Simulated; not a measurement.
# MnF2: what a guessed cell relaxes into

The task: take a trial cell of MnF2 to zero force and stress.

Method: DFT PBE, scalar-relativistic, plane waves, PAW.

1 further run of the same task is left out (it didn't finish).

**1. The structure to begin with**

Symmetry: P4/mmm, No. 123, tetragonal system. The conventional cell has a = 4.158 Å, b = 4.158 Å, c = 14.000 Å, α = 90.00°, β = 90.00°, γ = 90.00°. Mn (site symmetry 4/mmm) has 4 F at 2.08 Å as nearest neighbours. F (site symmetry mmm) has 2 Mn at 2.08 Å as nearest neighbours.

As a file:

```
CELL_PARAMETERS angstrom
4.15778 0.00000 0.00000
0.00000 4.15778 0.00000
0.00000 0.00000 14.00000
ATOMIC_POSITIONS crystal
Mn 0.00000 0.00000 0.50000
F 0.00000 0.50000 0.50000
F 0.50000 0.00000 0.50000
```

A structure generator made this guess: species swapped into a sheet modelled on a layer of MnO2, with F on the O sites. The dimensions are guesses.

It is a sheet, periodic along a and b, with vacuum along c; volumes and pressures of the box carry no meaning, and space groups named for it are those of the box.

**2. The guess as it stands, on a coarse mesh**

input.yaml reads:

```yaml
crystal:
  lattice:
    - [4.1577845, 0.0, 0.0]
    - [0.0, 4.1577845, 0.0]
    - [0.0, 0.0, 14.0]
  atoms:
    - { symbol: Mn, position: [0.0, 0.0, 0.5], spin: 4.0 }
    - { symbol: F, position: [0.0, 0.5, 0.5] }
    - { symbol: F, position: [0.5, 0.0, 0.5] }
  periodic: [true, true, false]
basis:
  ecutwfc: 420
kpoints:
  mp_grid: { grid: [4, 4, 1] }
hamiltonian:
  xc: pbe
scf:
  occupations: { method: gaussian, width: 0.1 }
  lower_state_search: "off"
output:
  forces: true
  stress: true
  eigenvalues: true
  populations: true
magnetization:
  spin_polarized: true
```

The run is started by

```sh
$ dft run input.yaml --threads 1 --pin off --max-ram 2048MiB --backend cpu --events-out ev --progress --plain --runs-dir out
```

Output:

```text
[... 41 lines left out ...]
SCF 1 converged in 9 iterations: F = -5516.125662 eV  dr2 = 3.45e-9
SCF converged after 9 iterations
Magnetization: 5.0000 μB (17.0000 up, 12.0000 down)
Absolute magnetization: 5.0016 μB (∫|ρ↑−ρ↓|, with the PAW one-centre terms)
Spin contamination: 0.0047 ħ² per cell (⟨S²⟩ above its minimum at these occupations)
Per-site moments (μB) at R_I (Å): [(4.1112197598695985, 0.857543053125), (0.07983748418238266, 0.857543053125), (0.07983748418238382, 0.857543053125)]
Free energy (F): -5516.125662 eV
Harris-Foulkes:  -5516.125662 eV  (|F-HF|=1.47e-9)
Internal energy: -5516.125661 eV  (E = F + TS)
E sigma→0 (E₀):  -5516.125661 eV
Entropy (-TS):   -0.000000 eV (-0.000 meV/atom)
Fermi energy:    -3.251930 eV
--- Per-component energies (eV) ---
  E_band       = -723.897048
  E_kinetic    = 706.325189
  E_local      = -27864.468271  (includes V_loc(G=0)·N_el)
  E_nonlocal   = 402.051443
  E_hartree    = 13408.900151
  E_xc         = -267.639968
  E_vxc        = -342.282281  (∫ρ·V_xc dr)
  E_paw        = -1709.354353  (= ΣΔE_a)
  E_vpaw       = -443.322292  (= ΣTr[D̂ρ^β])
  E_aug_tail   = 0.004103  (compensation charges beyond the density's cutoff)
  E_ewald      = 9808.056045
  E_smearing   = -0.000000  (= −TS)
  E_closure    = -0.000000  (closes the sum)
  Σ components = -5516.125662   (vs F -5516.125662, Δ=0.00e0)
--- Forces (eV/Å), atoms counted from 1 ---
  atom   1  Mn     0.00000000    -0.00000000     0.00000000
  atom   2  F      0.00000000     0.00000000     0.00000000
  atom   3  F      0.00000000     0.00000000     0.00000000
  max |Σ_I F_I| component: 2.72e-29 eV/Å
--- 2D stress c σ (N/m, compression-positive) ---
       -2.540954       0.000000       0.000000
        0.000000      -2.540954       0.000000
        0.000000       0.000000       0.000000
  P = ½ c Tr σ = -2.5410 N/m
--- Band table (eV; the first three rows and the last of 12) ---
  k-point 0 ↑: bands = ["-85.8489", "-54.8528", "-54.4757", "-54.4757", "-27.2243", "-26.9247", "-9.5754", "-9.5754", "-8.6901", "-8.0112", "-7.7987", "-7.7987", "-6.9886", "-6.9304", "-6.9304", "-6.5875", "-6.0001", "-2.5513", "-0.8528 (-0.8532°)", "0.1593", "0.4504"]
  k-point 1 ↑: bands = ["-85.8489", "-54.8528", "-54.4769", "-54.4757", "-27.1578", "-26.9384", "-10.2609", "-9.4994", "-8.7782", "-8.2482", "-8.2366", "-8.0525", "-6.9288", "-6.9267", "-6.4638", "-6.1433", "-5.4446", "-1.6894", "-0.4736 (-0.4737°)", "0.7176", "0.9506"]
  k-point 2 ↑: bands = ["-85.8489", "-54.8528", "-54.4780", "-54.4756", "-27.0727", "-26.9698", "-10.8198", "-9.3859", "-8.8989", "-8.5892", "-8.3409", "-8.1820", "-6.9229", "-6.9040", "-6.1005", "-5.8198", "-5.1237", "-0.2523", "0.1801 (0.1801°)", "1.1361", "1.7868"]
  k-point 5 ↓: bands = ["-80.8226", "-50.0001", "-49.5121", "-49.5121", "-26.8117", "-26.8117", "-10.5648", "-9.5824", "-9.0194", "-8.3050", "-8.3050", "-7.1900", "-2.5938", "-2.0074", "-2.0074", "-1.3943", "0.2072", "1.8567", "2.8592", "3.0160", "3.0160"]
  ° read free of the cell's end (the report's vacuum.weakly_bound_levels)
--- Löwdin populations: 3 sites ---
  site symbol       q [e]    m [muB]
     0     Mn     13.5556     4.7749
     1      F      7.6675     0.1002
     2      F      7.6675     0.1002
  spilling = 0.003775 (of n_electrons = 29.000000)
```

Run time: 7.6 s. Hardware: 1 thread of Arm Neoverse V2, shared host; peak memory 0.56 GiB.

Site by site:

```
atom  moment in the atom's sphere (μB)  Löwdin electrons
 Mn1                              4.11             13.56
  F2                              0.08              7.67
  F3                              0.08              7.67
```

From the probe: largest force 0.00 eV/Å, gap on this mesh 0.61 eV. A guess like this is first relaxed loosely on the coarse mesh.

**3. Coarse relaxation**

Edit input.yaml of step 2 so:

```diff
@@ -26 +26,6 @@
   spin_polarized: true
+relax:
+  adjacent_minimum: "off"
+  f_tol: 0.04
+  max_steps: 70
+  cell: { stress_2d_tol: 0.16 }
```

The run is started by

```sh
$ dft run input.yaml --threads 1 --pin off --max-ram 2048MiB --backend cpu --events-out ev --progress --plain --runs-dir out
```

Output:

```text
Warning: crystal.periodic: the lattice vector that does not repeat stood 0.000° off the slab's normal, 14.000 Å along it as the deck builds it. The run solves the slab on a vector along the normal, 23.800 Å long, with every atom where it was (on the deck's vector they left 14.00 Å outside them, and the widest stretch free of ions among them is 0.00 Å). A fractional position that the run reports is one of the run's cell, which starts as this one, and not of the deck's: it goes into a deck with that cell's vectors. The slab on that cell runs as it stands in a deck that lists each atom with its symbol and moment, types crystal.periodic and leaves out crystal.checkpoint, crystal.saddle_side, crystal.structure_sha256, crystal.space_group, crystal.setting, crystal.reduce_to_primitive, crystal.supercell, crystal.defects and each atom's wyckoff. Where those keys changed the vectors of the plane, lay the indices of each lattice_plane and lattice_line anew on these rows. Along the normal they count this vector already. An outside_sphere can name other atoms there (type this run's as sites). In the order of the run's atom list the slab is: crystal.lattice: [[4.1577845, 0.0, 0.0], [0.0, 4.1577845, 0.0], [0.0, 0.0, 23.8]]; position: [0.0, 0.0, 0.2941176470588235]; position: [0.0, 0.5, 0.2941176470588235]; position: [0.5, 0.0, 0.2941176470588235];
Warning: RAYON_NUM_THREADS=1 ignored (pool sized by the plan → 1); use --threads N
crystal.periodic: the lattice vector that does not repeat stood 0.000° off the slab's normal, 14.000 Å along it as the deck builds it. The run solves the slab on a vector along the normal, 23.800 Å long, with every atom where it was (on the deck's vector they left 14.00 Å outside them, and the widest stretch free of ions among them is 0.00 Å). A fractional position that the run reports is one of the run's cell, which starts as this one, and not of the deck's: it goes into a deck with that cell's vectors. The slab on that cell runs as it stands in a deck that lists each atom with its symbol and moment, types crystal.periodic and leaves out crystal.checkpoint, crystal.saddle_side, crystal.structure_sha256, crystal.space_group, crystal.setting, crystal.reduce_to_primitive, crystal.supercell, crystal.defects and each atom's wyckoff. Where those keys changed the vectors of the plane, lay the indices of each lattice_plane and lattice_line anew on these rows. Along the normal they count this vector already. An outside_sphere can name other atoms there (type this run's as sites). In the order of the run's atom list the slab is: crystal.lattice: [[4.1577845, 0.0, 0.0], [0.0, 4.1577845, 0.0], [0.0, 0.0, 23.8]]; position: [0.0, 0.0, 0.2941176470588235]; position: [0.0, 0.5, 0.2941176470588235]; position: [0.5, 0.0, 0.2941176470588235];
Engine: dft, aarch64-unknown-linux-gnu
Pseudopotentials: kind: paw
Pseudopotential: Mn, paw, valence charge 15, recommended cutoff 420 eV (normal), Mn.paw
Pseudopotential: F, paw, valence charge 7, recommended cutoff 420 eV (normal), F.paw
Functional definition: PBE
  parameter kappa = 0.804
  parameter beta = 0.06672455060314922
  exchange = pbe_x(kappa = kappa, mu = beta*pi^2/3)
  correlation = pbe_c(beta = beta)
Crystal: 3 atoms, lattice volume = 411.435 Å³
Basis set: ecut = 420 eV, 8007 PW (Γ), exchange–correlation on 60×60×320 points (8 copies of the dense FFT grid, shifted against one another)
Bands: 21, of which v1, the nominal top of the filled ones, is band 15 counted from 1 (14 counted from 0)
Symmetry: 16 space group operations
Space group: P4/mmm (ITA 123), of the structure as read, at distance tolerance 7.4e-5 Å
Magnetic group: BNS 123.339 (UNI 999), of the structure as read, at distance tolerance 7.4e-5 Å
k-points: 6 of 16
Non-local potential: Mn, projectors of the file, l = 0: 3, l = 1: 2, l = 2: 3, l = 3: 1
Non-local potential: F, projectors of the file, l = 0: 2, l = 1: 2, l = 2: 1
PAW form: soft (Blöchl's): semilocal exchange-correlation on the pseudo side does not see the compensation charge
PAW one-centre angular grid: Mn, 590 points (default); XC on 64 Gauss nodes
PAW one-centre angular grid: F, 110 points (default); XC on 64 Gauss nodes
Initial density: superposition of atomic densities (neutral atoms: chi_scale 0, normalization atom)
Starting moments: Σ|m| = 4 μB on 1 of 3 sites
Initial wavefunctions: pseudopotential atomic-orbital guess
Functional: x = pbe(κ = 0.804, μ = 0.2195149727645171), c = pbe(β = 0.06672455060314922)
SCF iter   1: F=—  HF=-5517.729566 eV  |F-HF|=—  |Δ(HF+E_count)|=         —  Δρ=3.10e-2 (↑3.10e-2 ↓2.39e-2)  dr2=5.98e0  dr2_m=1.53e0  M=5.000 μB ∫|m|=5.000 μB  β_m=0.30  ethr=3.10e-3  ⟨swp⟩=7.1  Hψ=1379  notcnv=0
preconditioner: auto → Resta (q_TF=auto, 1.754 Å⁻¹)  ε∞=1.6  [insulator: Δε(μ)=1.217 eV  Ē_g=9.547 eV  σ=0.100 eV  W_gap=1.00  n_scr=40 (ndim 8)  ℏωp=7.5 eV  f_vac=0.816  D(μ)=0.00/eV (n_scr^D=0)  ε∞_Penn≈1.6  vacuum switching on, ρ_ref=6.6e-3 e/Å³]
spin=Collinear: Resta preconditioning applied to the charge; magnetization (m = ρ↑ − ρ↓) channel mixes plain (no charge-response kernel on spin).
SCF iter   2: F=—  HF=-5516.220407 eV  |F-HF|=—  |Δ(HF+E_count)|=    1.51e0  Δρ=1.71e-2 (↑1.71e-2 ↓1.18e-2)  dr2=7.93e-1  dr2_m=6.60e-1  M=5.000 μB ∫|m|=5.000 μB  β_m=0.30  ethr=3.10e-3  ⟨swp⟩=2.5  Hψ=541  notcnv=0  defer=23
Mixer restart at iter 2: flushing history
spin-set hold released at iteration 2 (the charge has settled, or the pull on large starting moments outlasts its swing): the magnetisation degrees of freedom join the quasi-Newton model from the next iteration; the mixer history was flushed
SCF iter   3: F=—  HF=-5516.128461 eV  |F-HF|=—  |Δ(HF+E_count)|=   9.19e-2  Δρ=1.08e-2 (↑1.08e-2 ↓8.79e-3)  dr2=2.95e-1  dr2_m=2.92e-1  M=5.000 μB ∫|m|=5.000 μB  β_m=0.55  ethr=2.73e-3  ⟨swp⟩=2.5  Hψ=354  notcnv=0  defer=23
SCF iter   4: F=—  HF=-5516.137246 eV  |F-HF|=—  |Δ(HF+E_count)|=   8.79e-3  Δρ=2.53e-3 (↑2.53e-3 ↓2.33e-3)  dr2=5.59e-2  dr2_m=9.27e-3  M=5.000 μB ∫|m|=5.001 μB  β_m=0.51  ethr=1.02e-3  ⟨swp⟩=3.4  Hψ=426  notcnv=0  defer=23
SCF iter   5: F=—  HF=-5516.126610 eV  |F-HF|=—  |Δ(HF+E_count)|=   1.06e-2  Δρ=6.41e-4 (↑6.41e-4 ↓6.02e-4)  dr2=3.43e-3  dr2_m=3.11e-4  M=5.000 μB ∫|m|=5.001 μB  β_m=0.46  ethr=1.93e-4  ⟨swp⟩=2.0  Hψ=432  notcnv=0  defer=23
SCF iter   6: F=—  HF=-5516.126001 eV  |F-HF|=—  |Δ(HF+E_count)|=   6.09e-4  Δρ=2.45e-4 (↑2.45e-4 ↓1.86e-4)  dr2=2.04e-4  dr2_m=5.30e-5  M=5.000 μB ∫|m|=5.002 μB  β_m=0.67  ethr=1.18e-5  ⟨swp⟩=3.3  Hψ=544  notcnv=0  defer=21
SCF iter   7: F=—  HF=-5516.126061 eV  |F-HF|=—  |Δ(HF+E_count)|=   6.06e-5  Δρ=3.33e-5 (↑3.33e-5 ↓1.66e-5)  dr2=2.98e-6  dr2_m=1.41e-6  M=5.000 μB ∫|m|=5.002 μB  β_m=0.80  ethr=7.02e-7  ⟨swp⟩=2.6  Hψ=378  notcnv=0  defer=21
SCF iter   8: F=—  HF=-5516.125661 eV  |F-HF|=—  |Δ(HF+E_count)|=   4.00e-4  Δρ=1.11e-5 (↑1.11e-5 ↓6.07e-6)  dr2=2.89e-7  dr2_m=9.84e-8  M=5.000 μB ∫|m|=5.002 μB  β_m=0.89  ethr=1.03e-8  ⟨swp⟩=2.6  Hψ=436  notcnv=0  defer=21
iter 9 did not close the SCF: its close was put off until two iterations running show no level that it waits for move by more than its bar (scf_convergence_deferred on its scf_iter line)
SCF iter   9: F=-5516.125662 eV  HF=-5516.125662 eV  |F-HF|=1.47e-9  |Δ(HF+E_count)|=   2.23e-7  Δρ=1.45e-6 (↑1.45e-6 ↓1.29e-6)  dr2=3.45e-9  dr2_m=5.26e-9  M=5.000 μB ∫|m|=5.002 μB  β_m=0.94  ethr=3.45e-10  ⟨swp⟩=12.0  Hψ=1572  notcnv=0
iter 10 did not close the SCF: its close was put off until two iterations running show no level that it waits for move by more than its bar (scf_convergence_deferred on its scf_iter line)
SCF iter  10: F=-5516.125662 eV  HF=-5516.125662 eV  |F-HF|=4.87e-10  |Δ(HF+E_count)|=   3.19e-9  Δρ=4.61e-7 (↑1.53e-7 ↓4.61e-7)  dr2=7.26e-10  dr2_m=1.42e-10  M=5.000 μB ∫|m|=5.002 μB  β_m=0.97  ethr=1.19e-11  ⟨swp⟩=2.3  Hψ=772  notcnv=0
SCF iter  11: F=-5516.125662 eV  HF=-5516.125662 eV  |F-HF|=3.82e-11  |Δ(HF+E_count)|=  2.73e-11  Δρ=6.24e-8 (↑6.24e-8 ↓4.08e-8)  dr2=1.06e-11  dr2_m=2.96e-12  M=5.000 μB ∫|m|=5.002 μB  ethr=2.50e-12  ⟨swp⟩=1.6  Hψ=695  notcnv=0
SCF 1 converged in 11 iterations: F = -5516.125662 eV  dr2 = 1.06e-11
relax step   1: F+E_penalty+E_count = -5516.12566152 eV  Δ(F+E_penalty+E_count) = +0.000e0 eV  max|allowed force component| = 1.251e-29 eV/Å  Δτ_max = 0.0000 Å  P = -2.541 N/m  Ω = 411.435 Å³  fix = [c, alpha, beta]  reactions: c +0.000 N/m  (11 SCF iters, dr2 threshold 1.00e-7 eV, accepted)
[... 15 lines left out ...]
relax step   2: F+E_penalty+E_count = -5516.19480324 eV  Δ(F+E_penalty+E_count) = -6.914e-2 eV  max|allowed force component| = 2.169e-30 eV/Å  Δτ_max = 0.0000 Å  P = -1.473 N/m  Ω = 399.278 Å³  energy of the carried Pulay correction = +4.656e-3 eV  fix = [c, alpha, beta]  reactions: c +0.000 N/m  (6 SCF iters, dr2 threshold 3.00e-7 eV, accepted)
[... 16 lines left out ...]
relax step   3: F+E_penalty+E_count = -5516.23169532 eV  Δ(F+E_penalty+E_count) = -3.689e-2 eV  max|allowed force component| = 4.602e-30 eV/Å  Δτ_max = 0.0000 Å  P = -0.070 N/m  Ω = 383.367 Å³  energy of the carried Pulay correction = +1.097e-2 eV  fix = [c, alpha, beta]  reactions: c +0.000 N/m  (8 SCF iters, dr2 threshold 3.00e-7 eV, accepted)
[... 14 lines left out ...]
relax step   4: F+E_penalty+E_count = -5516.22483271 eV  Δ(F+E_penalty+E_count) = +6.863e-3 eV  max|allowed force component| = 3.629e-29 eV/Å  Δτ_max = 0.0000 Å  P = -0.174 N/m  Ω = 383.367 Å³  fix = [c, alpha, beta]  reactions: c +0.000 N/m  stress off target by 1.74e-1 N/m on what of the cell is left free  SCF on the basis re-selected at this cell (its energy is not comparable with the rows above)  (8 SCF iters)
[... 16 lines left out ...]
relax step   5: F+E_penalty+E_count = -5516.22610447 eV  Δ(F+E_penalty+E_count) = -1.272e-3 eV  max|allowed force component| = 3.576e-29 eV/Å  Δτ_max = 0.0000 Å  P = -0.026 N/m  Ω = 381.459 Å³  energy of the carried Pulay correction = +7.671e-4 eV  fix = [c, alpha, beta]  reactions: c +0.000 N/m  (7 SCF iters, dr2 threshold 7.56e-8 eV, accepted)
[... 17 lines left out ...]
relax step   6: F+E_penalty+E_count = -5516.22553364 eV  Δ(F+E_penalty+E_count) = +5.708e-4 eV  max|allowed force component| = 1.058e-29 eV/Å  Δτ_max = 0.0000 Å  P = -0.033 N/m  Ω = 381.459 Å³  fix = [c, alpha, beta]  reactions: c +0.000 N/m  stress off target by 3.30e-2 N/m on what of the cell is left free  SCF on the basis re-selected at this cell (its energy is not comparable with the rows above)  (8 SCF iters)
basis re-selected at this cell: Δ(F+E_penalty+E_count) = +5.708e-4 eV, ΔP = -0.007 N/m vs the last step (what re-selecting the basis moved, of the pressure what is left beyond the Pulay correction that the steps carried, after the strain that the cell walked since its last selection, with what the two solves' SCF thresholds leave and, on support functions, any second-order correction that the steps lacked; it is no measure of the basis error at this ecutwfc). This SCF's stress stands 3.30e-2 N/m from its target on what of the cell is left free (relax.cell.stress_2d_tol is 1.60e-1 N/m) and its largest allowed force component is 1.06e-29 eV/Å (relax.f_tol is 4.00e-2 eV/Å): within both
SCF converged after 8 iterations
an eigenvalue changed by more than its tolerance at an iteration that met the thresholds in force, so the SCF went on 3 times, its first undamped step at iteration 6: the last check found none over its tolerance
Magnetization: 4.9080 μB (16.9540 up, 12.0460 down)
Absolute magnetization: 4.9121 μB (∫|ρ↑−ρ↓|, with the PAW one-centre terms)
Spin contamination: 0.0134 ħ² per cell (⟨S²⟩ above its minimum at these occupations)
Per-site moments (μB) at R_I (Å): [(3.952087919675836, 0.8257131519882026), (0.08493360766774, 0.8257131519882026), (0.08493360766773872, 0.8257131519882026)]
Free energy (F): -5516.225534 eV
Harris-Foulkes:  -5516.225534 eV  (|F-HF|=1.36e-11)
Internal energy: -5516.221437 eV  (E = F + TS)
E sigma→0 (E₀):  -5516.223485 eV
Entropy (-TS):   -0.004097 eV (-1.366 meV/atom)
Fermi energy:    -2.859782 eV
--- Per-component energies (eV) ---
  E_band       = -725.548325
  E_kinetic    = 708.733048
  E_local      = -29669.320702  (includes V_loc(G=0)·N_el)
  E_nonlocal   = 401.930027
  E_hartree    = 14309.537357
  E_xc         = -268.401152
  E_vxc        = -343.349499  (∫ρ·V_xc dr)
  E_paw        = -1709.076781  (= ΣΔE_a)
  E_vpaw       = -442.619938  (= ΣTr[D̂ρ^β])
  E_aug_tail   = 0.004119  (compensation charges beyond the density's cutoff)
  E_ewald      = 10710.372647
  E_smearing   = -0.004097  (= −TS)
  E_closure    = -0.000000  (closes the sum)
  Σ components = -5516.225534   (vs F -5516.225534, Δ=0.00e0)
--- Forces (eV/Å), atoms counted from 1 ---
  atom   1  Mn     0.00000000     0.00000000     0.00000000
  atom   2  F      0.00000000     0.00000000     0.00000000
  atom   3  F     -0.00000000     0.00000000     0.00000000
  max |Σ_I F_I| component: 1.44e-29 eV/Å
--- 2D stress c σ (N/m, compression-positive) ---
       -0.032963       0.000000       0.000000
        0.000000      -0.032963       0.000000
        0.000000       0.000000       0.000000
  P = ½ c Tr σ = -0.0330 N/m
--- Band table (eV; the first three rows and the last of 12) ---
  k-point 0 ↑: bands = ["-85.5068", "-54.4782", "-54.1635", "-54.1635", "-27.6754", "-27.2935", "-9.9526", "-9.9526", "-9.0946", "-8.2983", "-8.0586", "-8.0586", "-6.6544", "-6.6404", "-6.6404", "-6.3394", "-5.5353", "-2.2178", "-0.8620 (-0.8624°)", "0.1904", "0.4581"]
  k-point 1 ↑: bands = ["-85.5067", "-54.4781", "-54.1658", "-54.1635", "-27.5869", "-27.3040", "-10.6887", "-9.8612", "-9.1556", "-8.5559", "-8.5283", "-8.3649", "-6.6350", "-6.5880", "-6.1440", "-5.8533", "-4.9242", "-1.3345 (-1.3344°)", "-0.4309 (-0.4311°)", "0.8007", "1.0028"]
  k-point 2 ↑: bands = ["-85.5067", "-54.4780", "-54.1681", "-54.1634", "-27.4818", "-27.3295", "-11.3136", "-9.7155", "-9.2528", "-8.9388", "-8.6847", "-8.5283", "-6.6296", "-6.5538", "-5.7274", "-5.4770", "-4.5607", "0.2695", "0.3579 (0.3579°)", "1.2767", "1.8860"]
  k-point 5 ↓: bands = ["-80.5769", "-49.7344", "-49.2986", "-49.2986", "-27.1507", "-27.1507", "-11.0711", "-10.0760", "-9.5437", "-8.6638", "-8.6638", "-7.3590", "-2.3936", "-1.6536", "-1.6536", "-1.0117", "0.8678", "2.0875", "3.2869", "3.2869", "3.4112"]
  ° read free of the cell's end (the report's vacuum.weakly_bound_levels)
--- Relaxed structure (4 steps of the walk, 4 accepted, 2 SCFs on fresh bases) ---
  F+E_penalty+E_count = -5516.22553364 eV   max|allowed force component| = 1.058e-29 eV/Å   (the final SCF, on the basis selected at the relaxed cell)
  cell:  # Å, volume = 381.4586 Å³
    - [4.003457706609467, 8.613086568213421e-34, 0.0]
    - [8.613086568213421e-34, 4.003457706609467, 0.0]
    - [0.0, 0.0, 23.8]
  atoms:
    - { symbol: Mn, position: [-8.685199162476673e-36, 9.650221291597838e-37, 0.29411764705882354] }
    - { symbol: F, position: [1.4475331937579286e-35, 0.5, 0.29411764705882354] }
    - { symbol: F, position: [0.5, -1.930044258335369e-36, 0.29411764705882354] }
--- Löwdin populations: 3 sites ---
  site symbol       q [e]    m [muB]
     0     Mn     13.6049     4.6656
     1      F      7.6463     0.1093
     2      F      7.6463     0.1093
  spilling = 0.003538 (of n_electrons = 29.000000)
```

It took 46 s on 1 thread of Arm Neoverse V2, shared host; peak memory 0.57 GiB.

Relaxation path:

```
step  energy from step 1 (eV/cell)  largest force component (eV/Å)  area (Å²)
   1                        0.0000                          0.0000     17.287
   2                       -0.0691                          0.0000     16.776
   3                       -0.1060                          0.0000     16.108
   4                       -0.0992                          0.0000     16.108
   5                       -0.1004                          0.0000     16.028
   6                       -0.0999                          0.0000     16.028
```

Step 1 is the start. The plane-wave basis is chosen anew at steps 4, 6, where the geometry repeats and the energy can jump. The program itself set the box along c to 23.8 Å, to cut off the images.

```
                                                 before            after
                                 a (Å)            4.158            4.003
                                 b (Å)            4.158            4.003
                                 γ (°)             90.0             90.0
                        area (Å²/atom)             5.76             5.34
thickness between outermost nuclei (Å)             0.00             0.00
                 shortest distance (Å)            2.079            2.002
                           layer group  p4/mmm (No. 61)  p4/mmm (No. 61)
```

By site:

```
atom  moment in the atom's sphere (μB)  Löwdin electrons
 Mn1                              3.95             13.60
  F2                              0.08              7.65
  F3                              0.08              7.65
```

(Continued in part 2 of 2.)
